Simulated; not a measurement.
# Sn(101) (I4/mmm bulk, slab 8 Å thick): what a tunnelling microscope would see

Aim: relax Sn(101) (I4/mmm bulk, slab 8 Å thick), then simulate its STM images at several biases.

Computed with an electronic-structure code (DFT PBE, scalar-relativistic, plane waves, PAW, unless a step's input says otherwise).

**1. Starting point**

The structure is monoclinic, space group C2/m (No. 12). Conventional cell: a = 6.643 Å, b = 3.182 Å, c = 26.379 Å, α = 90.00°, β = 90.00°, γ = 90.00°. Sn (site symmetry m) has 3 Sn at 3.18 Å in its first shell of neighbours. Around Sn (site symmetry m) lie 4 Sn at 3.18 Å.

As a file:

```cif
data_structure
_symmetry_space_group_name_H-M 'P 1'
_symmetry_Int_Tables_number 1
_cell_length_a 3.1815
_cell_length_b 3.6827
_cell_length_c 26.3786
_cell_angle_alpha 90.000
_cell_angle_beta 90.000
_cell_angle_gamma 115.592
_cell_volume 278.74
loop_
_atom_site_label
_atom_site_type_symbol
_atom_site_fract_x
_atom_site_fract_y
_atom_site_fract_z
_atom_site_occupancy
Sn1 Sn 0.22939 0.45877 0.34119 1
Sn2 Sn 0.45877 0.91755 0.44706 1
Sn3 Sn 0.68816 0.37632 0.55294 1
Sn4 Sn 0.91755 0.83510 0.65881 1
```

Slab cut from the bulk at the bulk's listed lattice constants, lower half held.

**2. Relaxing the atoms**

input.yaml

```yaml
crystal:
  lattice:
    - [3.1815, 0.0, 0.0]
    - [-1.59075, 3.32137027, 0.0]
    - [0.0, 0.0, 26.3785966858]
  atoms:
    - { symbol: Sn, position: [0.22938725, 0.4587745, 0.3411857009] }
    - { symbol: Sn, position: [0.4587745, 0.917549, 0.4470619003] }
    - { symbol: Sn, position: [0.68816175, 0.3763235, 0.5529380997] }
    - { symbol: Sn, position: [0.917549, 0.835098, 0.6588142991] }
basis:
  ecutwfc: 420.0
  fft_grid_basis: typed
kpoints:
  mp_grid: { grid: [9, 8, 1] }
hamiltonian:
  xc: pbe
  pseudopotentials: { kind: paw }
scf:
  occupations: { method: gaussian, width: 0.1 }
output:
  forces: true
  eigenvalues: true
efield:
  axis: 3
  dipole_correction: true
  ramp_width: 0.04
relax:
  adjacent_minimum: "off"
  f_tol: 0.04
  max_steps: 40
  constraints: [{ sites: [0, 1] }]
```

Run with:

```
$ dft run input.yaml --threads 1 --pin off --max-ram 2211MiB --backend cpu --events-out ev --progress --plain --runs-dir out
```

The log of the run:

```text
Warning: crystal.symmetry: narrowed to the stabiliser of the k-point mesh — unitary ops 2 → 1; excluded 1 operation that carries a point of the 9×8×1 mesh (shift [0, 0, 0]) off the mesh (the run samples exactly the mesh kpoints.mp_grid names, as under crystal.symmetry.detect: false, and its converged state has the mesh's symmetry, not the crystal's; ε∞, the Born charges and the force constants of a linear response (`dielectric:` by the response, `phonons.method: dfpt`) are averaged over those of the crystal's operations that the state keeps within a tolerance, where `mesh_tensors`, `unaveraged_element` or `gamma_mean_max_change_ev_ang2` stands beside them; a row that `dielectric.field_direction` solves alone is averaged likewise, with nothing beside; a Γ-centred mesh of equal divisions is mapped onto itself by every operation and keeps the whole group, as does a half-shifted one under kpoints.further_shifts: images)
Warning: RAYON_NUM_THREADS=1 ignored (pool sized by the plan → 1); use --threads N
Engine: dft, aarch64-unknown-linux-gnu
Pseudopotentials: kind: paw
Pseudopotential: Sn, paw, valence charge 14, recommended cutoff 420 eV (normal), Sn.paw
Functional definition: PBE
  parameter kappa = 0.804
  parameter beta = 0.06672455060314922
  exchange = pbe_x(kappa = kappa, mu = beta*pi^2/3)
  correlation = pbe_c(beta = beta)
Crystal: 4 atoms, lattice volume = 278.741 Å³
Basis set: ecut = 420 eV, 5475 PW (Γ), exchange–correlation on 48×50×360 points (8 copies of the dense FFT grid, shifted against one another)
Bands: 34, of which v1, the nominal top of the filled ones, is band 28 counted from 1 (27 counted from 0)
Symmetry: 1 space group operations
k-points: 37 of 72 (time reversal used)
Non-local potential: Sn, projectors of the file, l = 0: 2, l = 1: 2, l = 2: 2, l = 3: 2
PAW form: soft (Blöchl's): semilocal exchange-correlation on the pseudo side does not see the compensation charge
PAW one-centre angular grid: Sn, 590 points (default); XC on 64 Gauss nodes
Initial density: superposition of atomic densities (neutral atoms: chi_scale 0, normalization atom), corrected by the library's trained network
Initial wavefunctions: pseudopotential atomic-orbital guess
Functional: x = pbe(κ = 0.804, μ = 0.2195149727645171), c = pbe(β = 0.06672455060314922)
SCF iter   1: F=—  HF=-24095.972148 eV  |F-HF|=—  |Δ(HF+E_count)|=         —  Δρ=1.03e-3  dr2=7.89e-3  ethr=1.77e-3  p=0.000 e·Å  D=1.31e-14 V/Å  ΔV_dip=-0.00 eV  dr2_dipole=1.89e-9  V_vac-E_F(+/−)=4.01/4.01 eV  ⟨swp⟩=8.0  Hψ=5710  notcnv=0
efield: sawtooth ramp at fractional position 0.9800 (placed from the atoms, in the widest stretch of the axis that holds none; the zero of the levels goes with the place), width 0.0400; the density the first Hamiltonian is built on has a dipole p = 0.000 e·Å; the dipole correction subtracts the counter field D = 1.31e-14 V/Å, which shifts the + side's vacuum level by -0.00 eV against the − side's; the planar-averaged density in the ramp window peaks in size at 6.2e-6 e/Å³
preconditioner: auto → LDOS  [metal: Δε(μ)=0.052 eV  Ē_g=18.758 eV  σ=0.100 eV  W_gap=0.29  n_scr=30 (ndim 8)  ℏωp=16.6 eV  f_vac=0.529  D(μ)=2.26/eV (n_scr^D=10)  β→1.0]
SCF iter   2: F=—  HF=-24095.970581 eV  |F-HF|=—  |Δ(HF+E_count)|=   1.57e-3  Δρ=7.46e-4  dr2=1.55e-3  ethr=1.41e-5  p=0.000 e·Å  D=6.62e-6 V/Å  ΔV_dip=-0.00 eV  dr2_dipole=9.61e-9  V_vac-E_F(+/−)=3.91/3.91 eV  ⟨swp⟩=2.1  Hψ=2633  notcnv=0  defer=17
SCF iter   3: F=—  HF=-24095.969979 eV  |F-HF|=—  |Δ(HF+E_count)|=   6.03e-4  Δρ=2.28e-4  dr2=2.20e-4  ethr=2.77e-6  p=0.000 e·Å  D=1.40e-6 V/Å  ΔV_dip=-0.00 eV  dr2_dipole=2.37e-9  V_vac-E_F(+/−)=3.92/3.92 eV  ⟨swp⟩=2.0  Hψ=2274  notcnv=0  defer=17
iter 4 did not close the SCF: its close was put off for the readings that it lacked (scf_convergence_deferred on its scf_iter line)
SCF iter   4: F=-24095.969927 eV  HF=-24095.969937 eV  |F-HF|=1.02e-5  |Δ(HF+E_count)|=   4.16e-5  Δρ=7.43e-5  dr2=1.35e-5  ethr=3.92e-7  p=-0.000 e·Å  D=-4.78e-7 V/Å  ΔV_dip=0.00 eV  dr2_dipole=6.79e-10  V_vac-E_F(+/−)=3.91/3.91 eV  ⟨swp⟩=2.0  Hψ=2254  notcnv=0  defer=17
iter 5 did not close the SCF: its close was put off for the readings that it lacked (scf_convergence_deferred on its scf_iter line)
SCF iter   5: F=-24095.969933 eV  HF=-24095.969933 eV  |F-HF|=5.92e-7  |Δ(HF+E_count)|=   4.38e-6  Δρ=1.99e-5  dr2=1.18e-6  ethr=2.41e-8  p=-0.000 e·Å  D=-1.45e-7 V/Å  ΔV_dip=0.00 eV  dr2_dipole=3.16e-11  V_vac-E_F(+/−)=3.91/3.91 eV  ⟨swp⟩=2.0  Hψ=2271  notcnv=0  defer=17
SCF iter   6: F=-24095.969934 eV  HF=-24095.969934 eV  |F-HF|=4.63e-9  |Δ(HF+E_count)|=   9.09e-7  Δρ=4.24e-6  dr2=6.24e-8  ethr=2.10e-9  p=0.000 e·Å  D=2.88e-8 V/Å  ΔV_dip=-0.00 eV  dr2_dipole=2.97e-13  V_vac-E_F(+/−)=3.91/3.91 eV  ⟨swp⟩=7.2  Hψ=5253  notcnv=0
SCF 1 converged in 6 iterations: F = -24095.969934 eV  dr2 = 6.24e-8
relax step   1: F+E_penalty+E_count = -24095.96993361 eV  Δ(F+E_penalty+E_count) = +0.000e0 eV  max|allowed force component| = 2.851e-1 eV/Å  Δτ_max = 0.0000 Å  (6 SCF iters, dr2 threshold 4.00e-5 eV, accepted)
Initial density: handed on by an earlier stage of this run
Initial wavefunctions: those handed on with the density
iter 1 solved again at ethr=3.52e-5 eV; its pass at ethr=3.10e-3 eV (dr2=1.97e-2 eV) is discarded
SCF iter   1: F=—  HF=-24096.009953 eV  |F-HF|=—  |Δ(HF+E_count)|=         —  Δρ=1.55e-3  dr2=2.12e-2  ethr=3.52e-5  p=0.000 e·Å  D=3.02e-8 V/Å  ΔV_dip=-0.00 eV  dr2_dipole=3.10e-3  V_vac-E_F(+/−)=3.94/3.94 eV  ⟨swp⟩=1.6  Hψ=5190  notcnv=0  defer=40
efield: sawtooth ramp at fractional position 0.9800 (handed on by an earlier solve), width 0.0400; the density the first Hamiltonian is built on has a dipole p = 0.000 e·Å; the dipole correction subtracts the counter field D = 3.02e-8 V/Å, which shifts the + side's vacuum level by -0.00 eV against the − side's; the planar-averaged density in the ramp window peaks in size at 6.6e-8 e/Å³
preconditioner: auto → LDOS  [metal: Δε(μ)=0.043 eV  Ē_g=18.786 eV  σ=0.100 eV  W_gap=0.23  n_scr=30 (ndim 8)  ℏωp=16.6 eV  f_vac=0.535  D(μ)=2.12/eV (n_scr^D=8)  β→1.0]
SCF iter   2: F=—  HF=-24096.009271 eV  |F-HF|=—  |Δ(HF+E_count)|=   6.82e-4  Δρ=5.94e-4  dr2=3.79e-3  ethr=3.52e-5  p=-0.001 e·Å  D=-3.29e-4 V/Å  ΔV_dip=0.01 eV  dr2_dipole=8.73e-4  V_vac-E_F(+/−)=3.95/3.94 eV  ⟨swp⟩=2.8  Hψ=2098  notcnv=0  defer=40
SCF iter   3: F=—  HF=-24096.009048 eV  |F-HF|=—  |Δ(HF+E_count)|=   2.22e-4  Δρ=3.03e-4  dr2=6.28e-4  ethr=6.77e-6  p=-0.001 e·Å  D=-8.00e-4 V/Å  ΔV_dip=0.02 eV  dr2_dipole=8.30e-9  V_vac-E_F(+/−)=3.97/3.95 eV  ⟨swp⟩=2.0  Hψ=2288  notcnv=0  defer=43
SCF iter   4: F=—  HF=-24096.008914 eV  |F-HF|=—  |Δ(HF+E_count)|=   1.35e-4  Δρ=4.69e-5  dr2=2.19e-5  ethr=1.12e-6  p=-0.001 e·Å  D=-3.78e-4 V/Å  ΔV_dip=0.01 eV  dr2_dipole=1.01e-5  V_vac-E_F(+/−)=3.96/3.95 eV  ⟨swp⟩=2.0  Hψ=2230  notcnv=0  defer=43
SCF iter   5: F=-24096.008917 eV  HF=-24096.008916 eV  |F-HF|=2.99e-7  |Δ(HF+E_count)|=   2.81e-6  Δρ=1.47e-5  dr2=7.88e-7  ethr=9.07e-9  p=-0.001 e·Å  D=-5.07e-4 V/Å  ΔV_dip=0.01 eV  dr2_dipole=2.62e-8  V_vac-E_F(+/−)=3.96/3.95 eV  ⟨swp⟩=11.1  Hψ=5716  notcnv=0
SCF 2 converged in 5 iterations: F = -24096.008917 eV  dr2 = 7.88e-7
relax step   2: F+E_penalty+E_count = -24096.00891676 eV  Δ(F+E_penalty+E_count) = -3.898e-2 eV  max|allowed force component| = 1.074e-1 eV/Å  Δτ_max = 0.1917 Å  (5 SCF iters, dr2 threshold 5.08e-6 eV, accepted)
SCF iter   1: F=—  HF=-24096.034725 eV  |F-HF|=—  |Δ(HF+E_count)|=         —  Δρ=1.40e-3  dr2=9.03e-3  ethr=3.76e-4  p=-0.001 e·Å  D=-5.07e-4 V/Å  ΔV_dip=0.01 eV  dr2_dipole=2.08e-4  V_vac-E_F(+/−)=3.98/3.96 eV  ⟨swp⟩=6.0  Hψ=4372  notcnv=0  defer=40
efield: sawtooth ramp at fractional position 0.9800 (handed on by an earlier solve), width 0.0400; the density the first Hamiltonian is built on has a dipole p = -0.001 e·Å; the dipole correction subtracts the counter field D = -5.07e-4 V/Å, which shifts the + side's vacuum level by +0.01 eV against the − side's; the planar-averaged density in the ramp window peaks in size at 1.0e-7 e/Å³
preconditioner: auto → LDOS  [metal: Δε(μ)=0.066 eV  Ē_g=18.814 eV  σ=0.100 eV  W_gap=0.36  n_scr=30 (ndim 8)  ℏωp=16.6 eV  f_vac=0.540  D(μ)=1.78/eV (n_scr^D=8)  β→1.0]
SCF iter   2: F=—  HF=-24096.034382 eV  |F-HF|=—  |Δ(HF+E_count)|=   3.43e-4  Δρ=4.37e-4  dr2=1.38e-3  ethr=1.61e-5  p=0.000 e·Å  D=7.75e-5 V/Å  ΔV_dip=-0.00 eV  dr2_dipole=4.25e-5  V_vac-E_F(+/−)=3.96/3.97 eV  ⟨swp⟩=2.5  Hψ=2370  notcnv=0  defer=42
SCF iter   3: F=—  HF=-24096.034308 eV  |F-HF|=—  |Δ(HF+E_count)|=   7.42e-5  Δρ=2.58e-4  dr2=5.24e-4  ethr=2.46e-6  p=-0.002 e·Å  D=-1.01e-3 V/Å  ΔV_dip=0.03 eV  dr2_dipole=1.13e-5  V_vac-E_F(+/−)=4.00/3.97 eV  ⟨swp⟩=2.0  Hψ=2263  notcnv=0  defer=42
SCF iter   4: F=—  HF=-24096.034213 eV  |F-HF|=—  |Δ(HF+E_count)|=   9.43e-5  Δρ=7.52e-5  dr2=5.43e-5  ethr=9.36e-7  p=-0.001 e·Å  D=-5.97e-4 V/Å  ΔV_dip=0.02 eV  dr2_dipole=5.53e-6  V_vac-E_F(+/−)=3.99/3.97 eV  ⟨swp⟩=2.5  Hψ=2147  notcnv=0  defer=42
SCF iter   5: F=—  HF=-24096.034194 eV  |F-HF|=—  |Δ(HF+E_count)|=   1.92e-5  Δρ=1.59e-5  dr2=2.20e-6  ethr=9.70e-8  p=-0.001 e·Å  D=-6.07e-4 V/Å  ΔV_dip=0.02 eV  dr2_dipole=1.02e-7  V_vac-E_F(+/−)=3.99/3.97 eV  ⟨swp⟩=2.6  Hψ=2221  notcnv=0  defer=41
iter 6 did not close the SCF: its close was put off until two iterations running show no level that it waits for move by more than its bar (scf_convergence_deferred on its scf_iter line)
SCF iter   6: F=-24096.034194 eV  HF=-24096.034194 eV  |F-HF|=4.34e-8  |Δ(HF+E_count)|=   9.98e-8  Δρ=4.36e-6  dr2=7.06e-8  ethr=1.79e-10  p=-0.001 e·Å  D=-5.77e-4 V/Å  ΔV_dip=0.02 eV  dr2_dipole=2.17e-9  V_vac-E_F(+/−)=3.99/3.97 eV  ⟨swp⟩=10.2  Hψ=6810  notcnv=0
iter 7 did not close the SCF: its close was put off until two iterations running show no level that it waits for move by more than its bar (scf_convergence_deferred on its scf_iter line)
SCF iter   7: F=-24096.034194 eV  HF=-24096.034194 eV  |F-HF|=2.87e-9  |Δ(HF+E_count)|=   5.81e-9  Δρ=8.82e-7  dr2=4.47e-9  ethr=1.26e-10  p=-0.001 e·Å  D=-5.77e-4 V/Å  ΔV_dip=0.02 eV  dr2_dipole=1.36e-11  V_vac-E_F(+/−)=3.99/3.97 eV  ⟨swp⟩=3.6  Hψ=4470  notcnv=0
SCF iter   8: F=-24096.034194 eV  HF=-24096.034194 eV  |F-HF|=7.71e-10  |Δ(HF+E_count)|=   4.88e-9  Δρ=2.55e-7  dr2=2.91e-10  ethr=7.97e-12  p=-0.001 e·Å  D=-5.75e-4 V/Å  ΔV_dip=0.02 eV  dr2_dipole=1.16e-12  V_vac-E_F(+/−)=3.99/3.97 eV  ⟨swp⟩=2.4  Hψ=3795  notcnv=0
SCF 3 converged in 8 iterations: F = -24096.034194 eV  dr2 = 2.91e-10
relax step   3: F+E_penalty+E_count = -24096.03419402 eV  Δ(F+E_penalty+E_count) = -2.528e-2 eV  max|allowed force component| = 1.149e-1 eV/Å  Δτ_max = 0.1954 Å  (8 SCF iters, accepted)
[... 10 lines left out ...]
relax step   4: F+E_penalty+E_count = -24096.05434511 eV  Δ(F+E_penalty+E_count) = -2.015e-2 eV  max|allowed force component| = 7.564e-2 eV/Å  Δτ_max = 0.1948 Å  (6 SCF iters, dr2 threshold 1.87e-6 eV, accepted)
[... 10 lines left out ...]
relax step   5: F+E_penalty+E_count = -24096.06284002 eV  Δ(F+E_penalty+E_count) = -8.495e-3 eV  max|allowed force component| = 7.107e-2 eV/Å  Δτ_max = 0.1928 Å  (6 SCF iters, dr2 threshold 2.48e-6 eV, accepted)
[... 12 lines left out ...]
relax step   6: F+E_penalty+E_count = -24096.06551598 eV  Δ(F+E_penalty+E_count) = -2.676e-3 eV  max|allowed force component| = 8.961e-3 eV/Å  Δτ_max = 0.0894 Å  (7 SCF iters, dr2 threshold 2.19e-6 eV, accepted)
iter 1 solved again at ethr=5.19e-12 eV; its pass at ethr=3.10e-3 eV (dr2=2.91e-9 eV) is discarded
SCF iter   1: F=—  HF=-24096.065518 eV  |F-HF|=—  |Δ(HF+E_count)|=         —  Δρ=6.70e-7  dr2=2.94e-9  ethr=5.19e-12  p=-0.001 e·Å  D=-5.44e-4 V/Å  ΔV_dip=0.01 eV  dr2_dipole=1.51e-10  V_vac-E_F(+/−)=4.02/4.00 eV  ⟨swp⟩=1.0  Hψ=3405  notcnv=0
efield: sawtooth ramp at fractional position 0.9800 (handed on by an earlier solve), width 0.0400; the density the first Hamiltonian is built on has a dipole p = -0.001 e·Å; the dipole correction subtracts the counter field D = -5.44e-4 V/Å, which shifts the + side's vacuum level by +0.01 eV against the − side's; the planar-averaged density in the ramp window peaks in size at 2.2e-8 e/Å³
preconditioner: auto → LDOS  [insulator: Δε(μ)=0.118 eV  Ē_g=18.840 eV  σ=0.100 eV  W_gap=0.59  n_scr=30 (ndim 8)  ℏωp=16.6 eV  f_vac=0.545  D(μ)=1.31/eV (n_scr^D=6)  ε∞_Penn≈1.8  β→1.0]
SCF iter   2: F=-24096.065516 eV  HF=-24096.065516 eV  |F-HF|=3.99e-9  |Δ(HF+E_count)|=   1.85e-6  Δρ=6.89e-7  dr2=5.10e-9  ethr=5.19e-12  p=-0.001 e·Å  D=-5.41e-4 V/Å  ΔV_dip=0.01 eV  dr2_dipole=3.12e-10  V_vac-E_F(+/−)=4.02/4.00 eV  ⟨swp⟩=4.5  Hψ=3916  notcnv=0
SCF 7 converged in 2 iterations: F = -24096.065516 eV  dr2 = 5.10e-9
relax step   7: F+E_penalty+E_count = -24096.06551598 eV  Δ(F+E_penalty+E_count) = +2.139e-9 eV  max|allowed force component| = 8.961e-3 eV/Å  Δτ_max = 0.0000 Å  (2 SCF iters, accepted)
SCF converged after 2 iterations
Free energy (F): -24096.065516 eV
Harris-Foulkes:  -24096.065516 eV  (|F-HF|=3.99e-9)
Internal energy: -24096.058978 eV  (E = F + TS)
E sigma→0 (E₀):  -24096.062247 eV
Entropy (-TS):   -0.006538 eV (-1.635 meV/atom)
Fermi energy:    1.829470 eV
Dipole field:    D = -0.000562 V/Å  (p = -0.000865 e·Å, saw-weighted, corrected)
Work function:   Φ+ = 4.0190 eV   Φ− = 4.0042 eV
Levels:          The Fermi level and band energies are counted from a zero that moves with the ramp; work functions are not
--- Per-component energies (eV) ---
  E_band       = -829.545558
  E_kinetic    = 740.716274
  E_local      = -46908.905987  (includes V_loc(G=0)·N_el)
  E_nonlocal   = -131.046235
  E_hartree    = 23631.199688
  E_xc         = -1529.592884
  E_vxc        = -382.443167  (∫ρ·V_xc dr)
  E_paw        = -16538.502152  (= ΣΔE_a)
  E_vpaw       = -1410.257541  (= ΣTr[D̂ρ^β])
  E_aug_tail   = -0.000002  (compensation charges beyond the density's cutoff)
  E_efield     = 0.000000  (sawtooth field / dipole correction)
  E_vefield    = -0.004413  (∫n·V_field dr)
  E_ewald      = 16640.072320
  E_smearing   = -0.006538  (= −TS)
  E_closure    = 0.000000  (closes the sum)
  Σ components = -24096.065516   (vs F -24096.065516, Δ=0.00e0)
--- Forces (eV/Å), atoms counted from 1 ---
  atom   1  Sn    -0.00319319    -0.03885631     0.16694820
  atom   2  Sn     0.00841897     0.03623017    -0.16885343
  atom   3  Sn    -0.00442788    -0.00633317     0.00261152
  atom   4  Sn    -0.00079735     0.00896112    -0.00070464
  max |Σ_I F_I| component: 1.81e-6 eV/Å
--- Band table (eV; the first three rows and the last of 37) ---
  k-point 0: bands = ["-19.8638", "-19.8417", "-19.8129", "-19.7993", "-19.7790", "-19.7665", "-19.7418", "-19.7251", "-19.7207", "-19.7162", "-19.7033", "-19.6851", "-19.6769", "-19.6711", "-19.6650", "-19.6637", "-19.6438", "-19.6027", "-19.5770", "-19.5741", "-8.9072", "-8.0240", "-6.7422", "-5.1436", "-1.5069", "0.7420", "3.3589", "4.5693", "5.2048", "5.4515", "5.6469", "6.4710", "6.5111", "6.6979"]
  k-point 1: bands = ["-19.8669", "-19.8421", "-19.8186", "-19.7956", "-19.7772", "-19.7640", "-19.7402", "-19.7307", "-19.7124", "-19.7052", "-19.6976", "-19.6854", "-19.6842", "-19.6702", "-19.6593", "-19.6486", "-19.6442", "-19.6025", "-19.5817", "-19.5743", "-8.6909", "-7.8125", "-6.5423", "-4.9784", "-1.2929", "0.8220", "2.6875", "3.0836", "4.0798", "4.5502", "5.5595", "5.7878", "6.1624", "6.7967"]
  k-point 2: bands = ["-19.8744", "-19.8446", "-19.8275", "-19.7924", "-19.7760", "-19.7594", "-19.7422", "-19.7241", "-19.7017", "-19.6907", "-19.6888", "-19.6851", "-19.6801", "-19.6636", "-19.6501", "-19.6395", "-19.6272", "-19.5993", "-19.5944", "-19.5698", "-8.0464", "-7.1883", "-5.9680", "-4.5617", "-0.7525", "-0.1315", "0.7491", "1.5328", "2.3614", "3.3732", "4.5152", "5.9827", "6.4024", "6.5790"]
  k-point 36: bands = ["-19.7986", "-19.7905", "-19.7792", "-19.7718", "-19.7612", "-19.7507", "-19.7434", "-19.7334", "-19.7232", "-19.7102", "-19.6954", "-19.6885", "-19.6688", "-19.6516", "-19.6314", "-19.6205", "-19.6054", "-19.5776", "-19.5642", "-19.5157", "-5.7802", "-4.9715", "-3.7998", "-2.4887", "-1.1424", "-0.4009", "0.2670", "0.7789", "1.3520", "2.9441", "3.1420", "3.5945", "3.9982", "4.9547"]
--- Relaxed structure (7 steps of the walk, 7 accepted, 0 SCFs on fresh bases) ---
  F+E_penalty+E_count = -24096.06551598 eV   max|allowed force component| = 8.961e-3 eV/Å
  atoms:
    - { symbol: Sn, position: [0.22938724999999996, 0.4587744999999999, 0.3411857009] }
    - { symbol: Sn, position: [0.4587744999999999, 0.9175489999999998, 0.4470619002999999] }
    - { symbol: Sn, position: [0.6959220902610708, 0.463313362159545, 0.5476041760842509] }
    - { symbol: Sn, position: [0.995626785294409, 1.038276056220042, 0.6428674889677141] }
```

It took 6.2 min on 1 thread of Arm Neoverse N1, shared host; peak memory 0.57 GiB.

The steps of the relaxation:

```
step  E - E(step 1) (eV/cell)  largest force component (eV/Å)
   1                   0.0000                          0.2851
   2                  -0.0390                          0.1074
   3                  -0.0643                          0.1149
   4                  -0.0844                          0.0756
   5                  -0.0929                          0.0711
   6                  -0.0956                          0.0090
   7                  -0.0956                          0.0090
```

Step 1 is the start.

A dipole layer in the vacuum cancels the field that periodic copies would set up if the slab's two faces differ.

Atoms 1, 2 (counted from 1; the input counts from 0) are held at their places.

Read from this run: work function 4.02 eV.

[end of part 1 of 2]
